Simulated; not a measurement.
# Cl₂ on a Si(110) slab cut from the Fd-3m phase: a line through an energy map, part 2 of 2

Aim: follow the energy of Cl₂ on a Si(110) slab cut from the Fd-3m phase (12 atoms of substrate and one adsorbate in a 2 × 1 cell) along one coordinate, distance Cl13-Cl14, with the other held at height of the Cl2 axis above the plane of Si9 = 2.60 Å.

DFT PBE, scalar-relativistic, plane waves, PAW. The steps go on from the part before.

**7. Grid point (2.320 Å, 2.60 Å)**

File input.yaml:

```yaml
crystal:
  lattice:
    - [7.7350714036, 0.0, 0.0]
    - [0.0, 5.4695214425, 0.0]
    - [0.0, 0.0, 21.7238418972]
  atoms:
    - { symbol: Si, position: [0.25, 0.0, 0.1841294933] }
    - { symbol: Si, position: [0.75, 0.0, 0.1841294933] }
    - { symbol: Si, position: [0.0, 0.25, 0.1841294933] }
    - { symbol: Si, position: [0.5, 0.25, 0.1841294933] }
    - { symbol: Si, position: [0.0, 0.5024402289, 0.2710384085] }
    - { symbol: Si, position: [0.5, 0.5024402289, 0.2710384085] }
    - { symbol: Si, position: [0.25, 0.7475597711, 0.2710384085] }
    - { symbol: Si, position: [0.75, 0.7475597711, 0.2710384085] }
    - { symbol: Si, position: [0.25, 0.0098635104, 0.3555467736] }
    - { symbol: Si, position: [0.75, 0.0098635104, 0.3555467736] }
    - { symbol: Si, position: [0.0, 0.2401364896, 0.3555467736] }
    - { symbol: Si, position: [0.5, 0.2401364896, 0.3555467736] }
    - { symbol: Cl, position: [0.0, 0.7977791421, 0.4752309442] }
    - { symbol: Cl, position: [0.0, 1.2219478787, 0.4752309442] }
basis:
  ecutwfc: 420
kpoints:
  mp_grid: { grid: [4, 5, 1] }
hamiltonian:
  xc: pbe
  pseudopotentials: { kind: paw, paw: { folder: soft_1 } }
scf:
  occupations: { method: gaussian, width: 0.05 }
output:
  forces: true
  eigenvalues: true
efield:
  axis: 3
  dipole_correction: true
  ramp_width: 0.04
```

Started as:

```sh
> dft run input.yaml --threads 1 --pin off --max-ram 3072MiB --backend cpu --events-out ev --progress --plain --runs-dir out
```

Log, cut to the lines that bear on the results:

```text
[...]
SCF converged after 12 iterations
Free energy (F): -9781.045067 eV
[...]
E sigma→0 (E₀):  -9781.037702 eV
Entropy (-TS):   -0.014731 eV (-1.052 meV/atom)
Fermi energy:    -1.901641 eV
Dipole field:    D = -0.048792 V/Å  (p = -0.247819 e·Å, saw-weighted, corrected)
Work function:   Φ+ = 5.9195 eV   Φ− = 4.8596 eV
Levels:          The Fermi level and band energies are counted from a zero that moves with the ramp; work functions are not
[...]
--- Forces (eV/Å), atoms counted from 1 ---
  atom   1  Si     0.11748340     0.59656067     0.10595856
  atom   2  Si    -0.11748340     0.59656067     0.10595856
  atom   3  Si     0.00000000    -0.39478020    -0.04204637
  atom   4  Si     0.00000000    -0.62254999    -0.15185050
  atom   5  Si     0.00000000     0.22528978    -0.11512372
  atom   6  Si     0.00000000    -0.02706205    -0.02478858
  atom   7  Si     0.01677326    -0.00995897     0.04434139
  atom   8  Si    -0.01677326    -0.00995897     0.04434139
[...]
--- Band table (eV; the first three rows and the last of 9) ---
[...]
```

Run time: 34 s. Hardware: 1 thread of Arm Neoverse V2, shared host; peak memory 0.81 GiB.

This gives work function 5.92 eV (top face), 4.86 eV (bottom face); dipole along +c -0.248 e·Å per cell.

**8. The run at (2.552 Å, 2.60 Å)**

input.yaml, as its differences from that of step 7:

```diff
@@ -18,4 +18,4 @@
     - { symbol: Si, position: [0.5, 0.2401364896, 0.3555467736] }
-    - { symbol: Cl, position: [0.0, 0.7977791421, 0.4752309442] }
-    - { symbol: Cl, position: [0.0, 1.2219478787, 0.4752309442] }
+    - { symbol: Cl, position: [0.0, 0.7765707053, 0.4752309442] }
+    - { symbol: Cl, position: [0.0, 1.2431563155, 0.4752309442] }
 basis:
```

Started as:

```sh
> dft run input.yaml --threads 1 --pin off --max-ram 3072MiB --backend cpu --events-out ev --progress --plain --runs-dir out
```

Log, cut to the lines that bear on the results:

```text
Warning: RAYON_NUM_THREADS=1 ignored (pool sized by the plan → 1); use --threads N
[...]
Pseudopotentials: kind: paw
Pseudopotential: Si, paw, valence charge 4, recommended cutoff 420 eV (normal), <dir>
Pseudopotential: Cl, paw, valence charge 7, recommended cutoff 420 eV (normal), <dir>
Functional definition: PBE
[...]
Crystal: 14 atoms, lattice volume = 919.074 Å³
Basis set: ecut = 420 eV, 17947 PW (Γ), exchange–correlation on 108×80×300 points (8 copies of the dense FFT grid, shifted against one another)
Bands: 45, of which v1, the nominal top of the filled ones, is band 31 counted from 1 (30 counted from 0)
Symmetry: 2 space group operations
Space group: Pm (ITA 6), of the structure as read, at distance tolerance 9.7e-5 Å
k-points: 9 of 20 (time reversal used)
[...]
SCF converged after 13 iterations
Free energy (F): -9781.251704 eV
[...]
E sigma→0 (E₀):  -9781.242086 eV
Entropy (-TS):   -0.019235 eV (-1.374 meV/atom)
Fermi energy:    -1.999384 eV
Dipole field:    D = -0.059929 V/Å  (p = -0.304386 e·Å, saw-weighted, corrected)
Work function:   Φ+ = 6.1636 eV   Φ− = 4.8617 eV
Levels:          The Fermi level and band energies are counted from a zero that moves with the ramp; work functions are not
[...]
--- Forces (eV/Å), atoms counted from 1 ---
  atom   1  Si     0.09892904     0.58616499     0.09825196
  atom   2  Si    -0.09892904     0.58616499     0.09825196
  atom   3  Si     0.00000000    -0.40901925    -0.03886324
  atom   4  Si     0.00000000    -0.61058301    -0.13214039
  atom   5  Si     0.00000000     0.23316333    -0.11104175
  atom   6  Si     0.00000000    -0.03237992    -0.01999922
  atom   7  Si     0.00500097    -0.00803207     0.04088386
  atom   8  Si    -0.00500097    -0.00803207     0.04088386
[...]
--- Band table (eV; the first three rows and the last of 9) ---
[...]
```

Run time: 36 s. Hardware: 1 thread of Arm Neoverse V2, shared host; peak memory 0.81 GiB.

Read from this run: work function 6.16 eV (top face), 4.86 eV (bottom face); dipole along +c -0.304 e·Å per cell.

**9. The run at (2.815 Å, 2.60 Å)**

input.yaml, as its differences from that of step 8:

```diff
@@ -18,4 +18,4 @@
     - { symbol: Si, position: [0.5, 0.2401364896, 0.3555467736] }
-    - { symbol: Cl, position: [0.0, 0.7765707053, 0.4752309442] }
-    - { symbol: Cl, position: [0.0, 1.2431563155, 0.4752309442] }
+    - { symbol: Cl, position: [0.0, 0.7525283825, 0.4752309442] }
+    - { symbol: Cl, position: [0.0, 1.2671986383, 0.4752309442] }
 basis:
@@ -32,2 +32,6 @@
   eigenvalues: true
+  write_density: true
+  write_potential: true
+  elf: true
+  volumetric_format: npy
 efield:
```

Started as:

```sh
> dft run input.yaml --threads 1 --pin off --max-ram 3072MiB --backend cpu --events-out ev --progress --plain --runs-dir out
```

Log, cut to the lines that bear on the results:

```text
[...]
WARN: The output density's exchange-correlation potential varies sharply where the density is thin. Do not read a vacuum level from v_tot or v_xc, or from such a field of the output density. On a cell that repeats whose density bears no net charge and no dipole along the vacuum's axis use [...]
SCF converged after 14 iterations
Free energy (F): -9781.313720 eV
[...]
E sigma→0 (E₀):  -9781.303771 eV
Entropy (-TS):   -0.019899 eV (-1.421 meV/atom)
Fermi energy:    -2.030451 eV
Dipole field:    D = -0.063346 V/Å  (p = -0.321742 e·Å, saw-weighted, corrected)
Work function:   Φ+ = 6.2391 eV   Φ− = 4.8630 eV
Levels:          The Fermi level and band energies are counted from a zero that moves with the ramp; work functions are not
[...]
--- Forces (eV/Å), atoms counted from 1 ---
  atom   1  Si     0.09118201     0.58640987     0.09190130
  atom   2  Si    -0.09118201     0.58640987     0.09190130
  atom   3  Si     0.00000000    -0.41851278    -0.03426585
  atom   4  Si     0.00000000    -0.61058540    -0.12005662
  atom   5  Si     0.00000000     0.23740876    -0.10928833
  atom   6  Si     0.00000000    -0.03159944    -0.01699791
  atom   7  Si    -0.00947362    -0.00560999     0.04148954
  atom   8  Si     0.00947362    -0.00560999     0.04148954
[...]
--- Band table (eV; the first three rows and the last of 9) ---
[...]
```

It took 48 s on 1 thread of Arm Neoverse V2, shared host; peak memory 0.84 GiB.

This gives work function 6.24 eV (top face), 4.86 eV (bottom face); dipole along +c -0.322 e·Å per cell.

Density in a lattice plane of the grid's cell (edges 7.74 and 21.72 Å, at 0.240 of the third edge), which holds Si and Cl.

Values in e/Å³, 12 rows by 6 columns:
```
0.00 0.00 0.00 0.00 0.00 0.00
0.00 0.00 0.00 0.00 0.00 0.00
0.00 0.00 0.00 0.00 0.00 0.00
0.00 0.00 0.00 0.00 0.00 0.00
0.00 0.00 0.00 0.00 0.00 0.00
1.55 0.11 0.00 0.00 0.00 0.11
0.35 0.07 0.05 0.11 0.05 0.07
0.27 0.23 0.22 0.27 0.22 0.23
0.22 0.06 0.06 0.21 0.06 0.06
0.23 0.24 0.24 0.23 0.24 0.24
0.01 0.01 0.01 0.01 0.01 0.01
0.00 0.00 0.00 0.00 0.00 0.00
```
Columns run along the first of these edges and rows up along the second, over one cell in 6 and 12 even steps from the bottom left corner. Atoms in the plane (fractional): Si at (0.00, 0.18), Si at (0.50, 0.18), Si at (0.00, 0.36), Si at (0.50, 0.36), Cl at (0.00, 0.48).

ELF in the same plane.

Ten even steps from ' ' (0.00) to '@' (0.86):
```
                
                
                
                
                
                
                
                
==::          ::
@@@@::      ::@@
@@@@    --    @@
**==::%%@@%%::==
**@@++@@++@@++@@
##--..--##--..--
##--  ::**::  --
--%%==%%--%%==%%
%%@@--@@%%@@--@@
++::  ::++::  ::
                
                
```
Columns run along the first of these edges and rows up along the second, over one cell in 8 and 20 even steps from the bottom left corner. Atoms in the plane (fractional): Si at (0.00, 0.18), Si at (0.50, 0.18), Si at (0.00, 0.36), Si at (0.50, 0.36), Cl at (0.00, 0.48).

Both are smooth fields of the valence electrons: close to the nuclei they are not physical.

Outside the cores ELF peaks at 0.96 on the Si–Si line, 1.1 Å from Si; 0.93 beside Si, off the lines to its neighbours, 1.1 Å from Si; 0.92 beside Cl, off the lines to its neighbours, 0.8 Å from Cl.

**10. Results**

This closing draws on all 2 parts.

| distance Cl13-Cl14 (Å) | step | energy (eV) | slope (eV per Å) |
| --- | --- | --- | --- |
| 1.900 | 3 | 1.43 | −4.41 |
| 2.000 | 5 | 1.04 | −3.39 |
| 2.125 | 6 | 0.67 | −2.66 |
| 2.320 | 7 | 0.27 | −1.38 |
| 2.552 | 8 | 0.06 | −0.55 |
| 2.815 | 9 | 0.00 | 0.08 |

Energies count from the lowest point of the line. Slopes come from the forces (and the stress, where the cell changes), not from differences of energies.

```
                                                         run                                                   outcome
step 4, run with ecutwfc 36.7 Ry, xc revpbe (against step 3)  converged; the largest force goes from 4.48 to 4.53 eV/Å
```

**Reading.** The lowest point computed is at the end of the line, 2.815 Å, but the slope there points inward, so the minimum lies between it and the next point. The highest point computed, at 1.900 Å, lies 1.43 eV above the lowest. This is one cut through a surface in two coordinates; the map's lowest point lies off it. The runs have no spin polarisation; an open-shell atom or a torn bond's fragment regains its moment more than about 2.3 Å from its partners, so points where that holds lie too high, by up to some tenths of an eV; an intact closed-shell molecule is not affected. The final runs have no spin polarisation, so a magnetic state may lie lower.
